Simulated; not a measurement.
# Molecular dynamics of Ho2CuTe2S2O14

input.yaml

```yaml
crystal:
  lattice:
    - [5.20046, 0.0, 0.0]
    - [0.650016, 7.912031, 0.0]
    - [2.2352, 3.632713, 6.994381]
  atoms:
    - { symbol: Ho, position: [0.94387278, 0.74207464, 0.99532298], spin: 4.0 }
    - { symbol: Ho, position: [0.10251064, 0.23438076, 0.02574698], spin: 4.0 }
    - { symbol: Cu, position: [0.05963949, 0.02324889, 0.51324874] }
    - { symbol: Te, position: [0.50184728, 0.70471457, 0.6648119] }
    - { symbol: Te, position: [0.5328863, 0.26399312, 0.37404517] }
    - { symbol: S, position: [0.28293526, 0.73101162, 0.26126405] }
    - { symbol: S, position: [0.71097506, 0.2446139, 0.75023347] }
    - { symbol: O, position: [0.17259563, 0.56862733, 0.23917814] }
    - { symbol: O, position: [0.78579344, 0.41481298, 0.77300302] }
    - { symbol: O, position: [0.15531712, 0.72812716, 0.43798252] }
    - { symbol: O, position: [0.83628621, 0.28098946, 0.5518853] }
    - { symbol: O, position: [0.57932352, 0.74378023, 0.22809399] }
    - { symbol: O, position: [0.41659281, 0.26053105, 0.76734537] }
    - { symbol: O, position: [0.20382904, 0.89929262, 0.10740122] }
    - { symbol: O, position: [0.81281765, 0.09364851, 0.90027908] }
    - { symbol: O, position: [0.22276766, 0.54941448, 0.89604878] }
    - { symbol: O, position: [0.71538303, 0.43163768, 0.13515502] }
    - { symbol: O, position: [0.76443121, 0.76170362, 0.75586937] }
    - { symbol: O, position: [0.33040221, 0.16167921, 0.26757501] }
    - { symbol: O, position: [0.33338655, 0.9426543, 0.65442121] }
    - { symbol: O, position: [0.79713021, 0.05292284, 0.36147667] }
magnetization:
  spin_polarized: true
basis:
  ecutwfc: 420.0
kpoints:
  mp_grid: { grid: [2, 1, 1] }
hamiltonian:
  xc: pbe
scf:
  occupations: { method: fermi_dirac, width: 0.05 }
  lower_state_search: "off"
md:
  timestep: 1
  n_steps: 40
  ensemble: nvt_nose_hoover
  temperature: 1920.0
  initial_velocities: maxwell_boltzmann
  seed: 577508
  nose_hoover: { tau: 50.0, chain_length: 3 }
```

Command:

```bash
$ dft run input.yaml --threads 1 --pin off --max-ram 3072MiB --backend cpu --events-out ev --progress --plain --runs-dir out
```

It goes on from the last frame of an earlier run, with new velocities.

Output, in part (step lines):

```
md step     0: t =     0.00 fs  T =  1920.0 K  F+E_penalty+E_count = -52970.87864629 eV  E_kin = 4.963584 eV  conserved = -52965.91506233 eV  (77 SCF iters)
md step     1: t =     1.00 fs  T =  1907.4 K  F+E_penalty+E_count = -52970.84540979 eV  E_kin = 4.930962 eV  conserved = -52965.91445083 eV  (24 SCF iters)
md step     2: t =     2.00 fs  T =  1870.1 K  F+E_penalty+E_count = -52970.74811512 eV  E_kin = 4.834592 eV  conserved = -52965.91356120 eV  (29 SCF iters)
md step     3: t =     3.00 fs  T =  1812.9 K  F+E_penalty+E_count = -52970.59884949 eV  E_kin = 4.686681 eV  conserved = -52965.91234466 eV  (29 SCF iters)
md step     4: t =     4.00 fs  T =  1742.6 K  F+E_penalty+E_count = -52970.41526308 eV  E_kin = 4.504873 eV  conserved = -52965.91090651 eV  (29 SCF iters)
md step     5: t =     5.00 fs  T =  1667.4 K  F+E_penalty+E_count = -52970.21879039 eV  E_kin = 4.310504 eV  conserved = -52965.90945684 eV  (25 SCF iters)
md step     6: t =     6.00 fs  T =  1595.8 K  F+E_penalty+E_count = -52970.03137787 eV  E_kin = 4.125399 eV  conserved = -52965.90821829 eV  (24 SCF iters)
md step     7: t =     7.00 fs  T =  1535.1 K  F+E_penalty+E_count = -52969.87204518 eV  E_kin = 3.968519 eV  conserved = -52965.90733930 eV  (25 SCF iters)
md step     8: t =     8.00 fs  T =  1490.6 K  F+E_penalty+E_count = -52969.75450712 eV  E_kin = 3.853609 eV  conserved = -52965.90686231 eV  (26 SCF iters)
md step     9: t =     9.00 fs  T =  1465.4 K  F+E_penalty+E_count = -52969.68640776 eV  E_kin = 3.788422 eV  conserved = -52965.90673870 eV  (27 SCF iters)
md step    10: t =    10.00 fs  T =  1460.3 K  F+E_penalty+E_count = -52969.66991853 eV  E_kin = 3.775281 eV  conserved = -52965.90687662 eV  (24 SCF iters)
md step    11: t =    11.00 fs  T =  1474.6 K  F+E_penalty+E_count = -52969.70298244 eV  E_kin = 3.812262 eV  conserved = -52965.90719530 eV  (24 SCF iters)
md step    12: t =    12.00 fs  T =  1506.4 K  F+E_penalty+E_count = -52969.78048491 eV  E_kin = 3.894346 eV  conserved = -52965.90765017 eV  (25 SCF iters)
md step    13: t =    13.00 fs  T =  1552.7 K  F+E_penalty+E_count = -52969.89497486 eV  E_kin = 4.014123 eV  conserved = -52965.90823590 eV  (21 SCF iters)
md step    14: t =    14.00 fs  T =  1610.0 K  F+E_penalty+E_count = -52970.03689594 eV  E_kin = 4.162046 eV  conserved = -52965.90896361 eV  (22 SCF iters)
md step    15: t =    15.00 fs  T =  1673.5 K  F+E_penalty+E_count = -52970.19446735 eV  E_kin = 4.326303 eV  conserved = -52965.90985127 eV  (23 SCF iters)
md step    16: t =    16.00 fs  T =  1737.8 K  F+E_penalty+E_count = -52970.35348912 eV  E_kin = 4.492624 eV  conserved = -52965.91092190 eV  (26 SCF iters)
md step    17: t =    17.00 fs  T =  1796.5 K  F+E_penalty+E_count = -52970.49730649 eV  E_kin = 4.644277 eV  conserved = -52965.91216095 eV  (34 SCF iters)
md step    18: t =    18.00 fs  T =  1842.2 K  F+E_penalty+E_count = -52970.60728277 eV  E_kin = 4.762577 eV  conserved = -52965.91348912 eV  (35 SCF iters)
md step    19: t =    19.00 fs  T =  1867.7 K  F+E_penalty+E_count = -52970.66421287 eV  E_kin = 4.828334 eV  conserved = -52965.91473373 eV  (35 SCF iters)
md step    20: t =    20.00 fs  T =  1866.3 K  F+E_penalty+E_count = -52970.65113171 eV  E_kin = 4.824709 eV  conserved = -52965.91560393 eV  (34 SCF iters)
md step    21: t =    21.00 fs  T =  1834.1 K  F+E_penalty+E_count = -52970.55772245 eV  E_kin = 4.741607 eV  conserved = -52965.91572526 eV  (38 SCF iters)
md step    22: t =    22.00 fs  T =  1772.0 K  F+E_penalty+E_count = -52970.38576331 eV  E_kin = 4.581013 eV  conserved = -52965.91478230 eV  (38 SCF iters)
md step    23: t =    23.00 fs  T =  1687.0 K  F+E_penalty+E_count = -52970.15350125 eV  E_kin = 4.361158 eV  conserved = -52965.91273974 eV  (38 SCF iters)
md step    24: t =    24.00 fs  T =  1592.1 K  F+E_penalty+E_count = -52969.89535094 eV  E_kin = 4.115959 eV  conserved = -52965.91011720 eV  (41 SCF iters)
md step    25: t =    25.00 fs  T =  1503.5 K  F+E_penalty+E_count = -52969.65360490 eV  E_kin = 3.886804 eV  conserved = -52965.90791634 eV  (40 SCF iters)
md step    26: t =    26.00 fs  T =  1434.3 K  F+E_penalty+E_count = -52969.46336824 eV  E_kin = 3.708009 eV  conserved = -52965.90709114 eV  (39 SCF iters)
md step    27: t =    27.00 fs  T =  1390.0 K  F+E_penalty+E_count = -52969.33854487 eV  E_kin = 3.593449 eV  conserved = -52965.90787935 eV  (46 SCF iters)
md step    28: t =    28.00 fs  T =  1366.7 K  F+E_penalty+E_count = -52969.26837313 eV  E_kin = 3.533219 eV  conserved = -52965.90962731 eV  (35 SCF iters)
md step    29: t =    29.00 fs  T =  1354.8 K  F+E_penalty+E_count = -52969.22673262 eV  E_kin = 3.502354 eV  conserved = -52965.91133327 eV  (41 SCF iters)
md step    30: t =    30.00 fs  T =  1344.2 K  F+E_penalty+E_count = -52969.18690325 eV  E_kin = 3.474916 eV  conserved = -52965.91228591 eV  (33 SCF iters)
md step    31: t =    31.00 fs  T =  1328.6 K  F+E_penalty+E_count = -52969.13259303 eV  E_kin = 3.434798 eV  conserved = -52965.91229673 eV  (38 SCF iters)
md step    32: t =    32.00 fs  T =  1307.3 K  F+E_penalty+E_count = -52969.06160231 eV  E_kin = 3.379620 eV  conserved = -52965.91150335 eV  (33 SCF iters)
md step    33: t =    33.00 fs  T =  1283.9 K  F+E_penalty+E_count = -52968.98412783 eV  E_kin = 3.319264 eV  conserved = -52965.91018863 eV  (34 SCF iters)
md step    34: t =    34.00 fs  T =  1265.5 K  F+E_penalty+E_count = -52968.91843644 eV  E_kin = 3.271634 eV  conserved = -52965.90874749 eV  (31 SCF iters)
md step    35: t =    35.00 fs  T =  1259.6 K  F+E_penalty+E_count = -52968.88458284 eV  E_kin = 3.256385 eV  conserved = -52965.90770454 eV  (32 SCF iters)
md step    36: t =    36.00 fs  T =  1271.5 K  F+E_penalty+E_count = -52968.89631329 eV  E_kin = 3.286995 eV  conserved = -52965.90755598 eV  (31 SCF iters)
md step    37: t =    37.00 fs  T =  1301.1 K  F+E_penalty+E_count = -52968.95372214 eV  E_kin = 3.363711 eV  conserved = -52965.90843132 eV  (28 SCF iters)
md step    38: t =    38.00 fs  T =  1342.9 K  F+E_penalty+E_count = -52969.04127186 eV  E_kin = 3.471639 eV  conserved = -52965.90994387 eV  (30 SCF iters)
md step    39: t =    39.00 fs  T =  1387.1 K  F+E_penalty+E_count = -52969.13336081 eV  E_kin = 3.586001 eV  conserved = -52965.91141278 eV  (43 SCF iters)
md step    40: t =    40.00 fs  T =  1424.1 K  F+E_penalty+E_count = -52969.20426493 eV  E_kin = 3.681604 eV  conserved = -52965.91228098 eV  (37 SCF iters)
```

The run went to its last step. The conserved energy stayed within 0.4 meV per atom of its start (net change 0.13 meV per atom), so the integration is sound. The mean temperature of the second half is 25 % below the set value. A run of 0.04 ps of so small a system gives no equilibrium averages. No Hubbard correction was used and the magnetic state wasn't searched. Limits of this set-up: coarse k mesh.

Mean squared displacements from the first frame to the last, about the centre of mass: Ho 0.02 Å², Cu 0.09 Å², Te 0.04 Å², S 0.02 Å², O 0.18 Å².

Last frame:

```xyz
21
Lattice="5.2005 0.0000 0.0000 0.6500 7.9120 0.0000 2.2352 3.6327 6.9944" Properties=species:S:1:pos:R:3
Ho 7.713 9.410 6.934
Ho 0.730 2.091 0.282
Cu 1.283 1.936 3.377
Te 4.632 7.886 4.522
Te 3.686 3.356 2.794
S 2.444 6.904 1.837
S 5.614 4.643 5.186
O 1.899 5.571 1.669
O 5.981 6.271 5.161
O 2.127 7.476 3.234
O 6.075 4.066 3.971
O 3.970 6.622 1.645
O 4.167 4.559 5.314
O 1.774 7.679 0.736
O 6.311 4.072 6.418
O 3.361 7.392 5.766
O 5.107 4.053 1.115
O 5.838 9.233 5.582
O 2.399 2.741 1.495
O 3.486 9.565 4.704
O 4.875 1.941 2.458
```

The run took 12 min on 1 thread of Intel(R) Xeon(R) Platinum 8488C (Sapphire Rapids), on a shared host, peak memory 1 GiB.
